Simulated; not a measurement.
# HgIBr: one candidate structure, part 2 of 2

Aim: relax HgIBr from this start, structure listed in a database for this formula (Cmc2_1, No. 36), and see where it ends.

DFT r2SCAN, scalar-relativistic, plane waves, PAW. Earlier steps stand in the parts before.

## Step 4: Variant: ecutwfc 400 eV, mixing.algorithm broyden, mixing.beta 0.2

File input.yaml:

```yaml
crystal:
  lattice:
    - [2.451450444, -3.611114662, 0.0]
    - [2.451450444, 3.611114662, 0.0]
    - [0.0, 0.0, 13.3353424543]
  atoms:
    - { symbol: Hg, position: [0.8387369995, 0.1612630005, 0.5010346168] }
    - { symbol: Hg, position: [0.1612630005, 0.8387369995, 0.0010346168] }
    - { symbol: I, position: [0.8931693336, 0.1068306664, 0.1344569877] }
    - { symbol: I, position: [0.1068306664, 0.8931693336, 0.6344569877] }
    - { symbol: Br, position: [0.5838149056, 0.4161850944, 0.3765073955] }
    - { symbol: Br, position: [0.4161850944, 0.5838149056, 0.8765073955] }
basis:
  ecutwfc: "400 eV"
kpoints:
  mp_grid: { grid: [6, 6, 2] }
hamiltonian:
  xc: r2scan
scf:
  occupations: { method: gaussian, width: 0.02 }
  mixing: { algorithm: broyden, beta: 0.2 }
output:
  forces: true
  eigenvalues: true
  stress: true
```

Launch:

```bash
$ dft run input.yaml --threads 1 --pin off --max-ram 2560MiB --backend cpu --events-out ev --progress --plain --runs-dir out
```

Output (excerpt; [...] marks lines left out):

```text
Warning: basis.ecutwfc = 400 eV is below the records' recommended 500 eV, and the density's cutoff is lower with it unless basis.ecutrho_ratio is high enough to keep the records' density cutoff: compare with a run at a higher cutoff
Warning: RAYON_NUM_THREADS=1 ignored (pool sized by the plan → 1); use --threads N
[...]
Pseudopotentials: kind: paw
Pseudopotential: Hg, paw, valence charge 20, recommended cutoff 500 eV (meta_gga), Hg.paw
Pseudopotential: I, paw, valence charge 17, recommended cutoff 500 eV (meta_gga), I.paw
Pseudopotential: Br, paw, valence charge 7, recommended cutoff 500 eV (meta_gga), Br.paw
Functional definition: r2SCAN
[...]
Crystal: 6 atoms, lattice volume = 236.101 Å³
Basis set: ecut = 400 eV, 4259 PW (Γ), exchange–correlation on 120×120×360 points (64 copies of the dense FFT grid, shifted against one another)
Bands: 53, of which v1, the nominal top of the filled ones, is band 44 counted from 1 (43 counted from 0)
Symmetry: 4 space group operations
[...]
SCF iter  12: F=-48300.165056 eV  HF=-48300.165056 eV  |F-HF|=1.34e-8  |Δ(HF+E_count)|=   1.10e-7  Δρ=2.43e-6  dr2=1.10e-8  dr2_τ=8.00e-10  ethr=1.14e-10  ⟨swp⟩=4.8  Hψ=4657  notcnv=0
[...]
SCF converged after 12 iterations
Stability not checked: this state was not tested for a lower state beside it, because the mixer in use, unlike msr1, does not test its closes by its own steps (another_mixer; see scf.mixing.algorithm and scf.lower_state_search)
Free energy (F): -48300.165056 eV
[...]
E sigma→0 (E₀):  -48300.165056 eV
Fermi energy:    4.652954 eV
[...]
--- Forces (eV/Å), atoms counted from 1 ---
  atom   1  Hg     0.00000000     0.00448733    -0.00109033
  atom   2  Hg     0.00000000    -0.00448733    -0.00109033
  atom   3  I      0.00000000     0.00841399     0.00276804
  atom   4  I      0.00000000    -0.00841399     0.00276804
  atom   5  Br     0.00000000     0.00345564    -0.00169839
  atom   6  Br     0.00000000    -0.00345564    -0.00169839
[...]
--- Stress (GPa, compression-positive) ---
       -0.018232       0.000000       0.000000
        0.000000       0.009564       0.000000
        0.000000       0.000000       0.029791
  P = ⅓ Tr σ = 0.0070 GPa (0.070 kbar)
--- Band table (eV; the first three rows and the last of 26) ---
[...]
```

It took 58 s on 1 thread of Arm Neoverse V1, shared host; peak memory 0.76 GiB.

| run | ending | energy change | pressure (GPa) | gap (eV) | force (eV/Å) | cycles | time |
| --- | --- | --- | --- | --- | --- | --- | --- |
| step 3 | converged | 0 | 0.0 | 2.65 | 0.01 | - | 9 min |
| variant | converged | +3.2 meV/atom | 0.0 | 2.65 | 0.01 | 12 | 58 s |

Changing the cutoff and mixing moves the energy by +3.2 meV/atom. Mixing only sets the path, so the shift comes from the other change. The lower cutoff gives the higher energy: the smaller basis describes the state less well. The log warns that the cutoff is under what these potentials recommend, so the shift is basis error. The variant is not converged in its settings.

## Step 5: Results

What follows sums up all 2 parts. Changes of volume or cell count from the first structure of part 1.

Formation energies count from the elements, computed with the same settings in runs not shown here.

| quantity | value |
| --- | --- |
| cell (conventional) | a = 4.903 Å, b = 7.222 Å, c = 13.335 Å, α = 90.00°, β = 90.00°, γ = 90.00° |
| space group | Cmc2_1 (No. 36) |
| volume | 39.35 Å³/atom |
| gap on the mesh | 2.65 eV |
| formation energy from the elements | -0.464 eV/atom |

**Reading.** The space group stayed Cmc2_1, and from the first guess the volume went from 39.55 to 39.35 Å³/atom. With -0.46 eV/atom it lies under the elements, which doesn't yet make it stable against other compounds of them. Spin-orbit coupling is left out, which matters for the bands of Hg, I. Layers here are held mostly by dispersion, which this level lacks, so their spacing and the stiffness across them are unreliable there.

The gaps are Kohn-Sham values of a semilocal functional, not quasiparticle or optical gaps. Such gaps usually fall short of the measured ones; spin-orbit coupling, left out here, narrows gaps with Hg, I, so the two errors partly cancel.
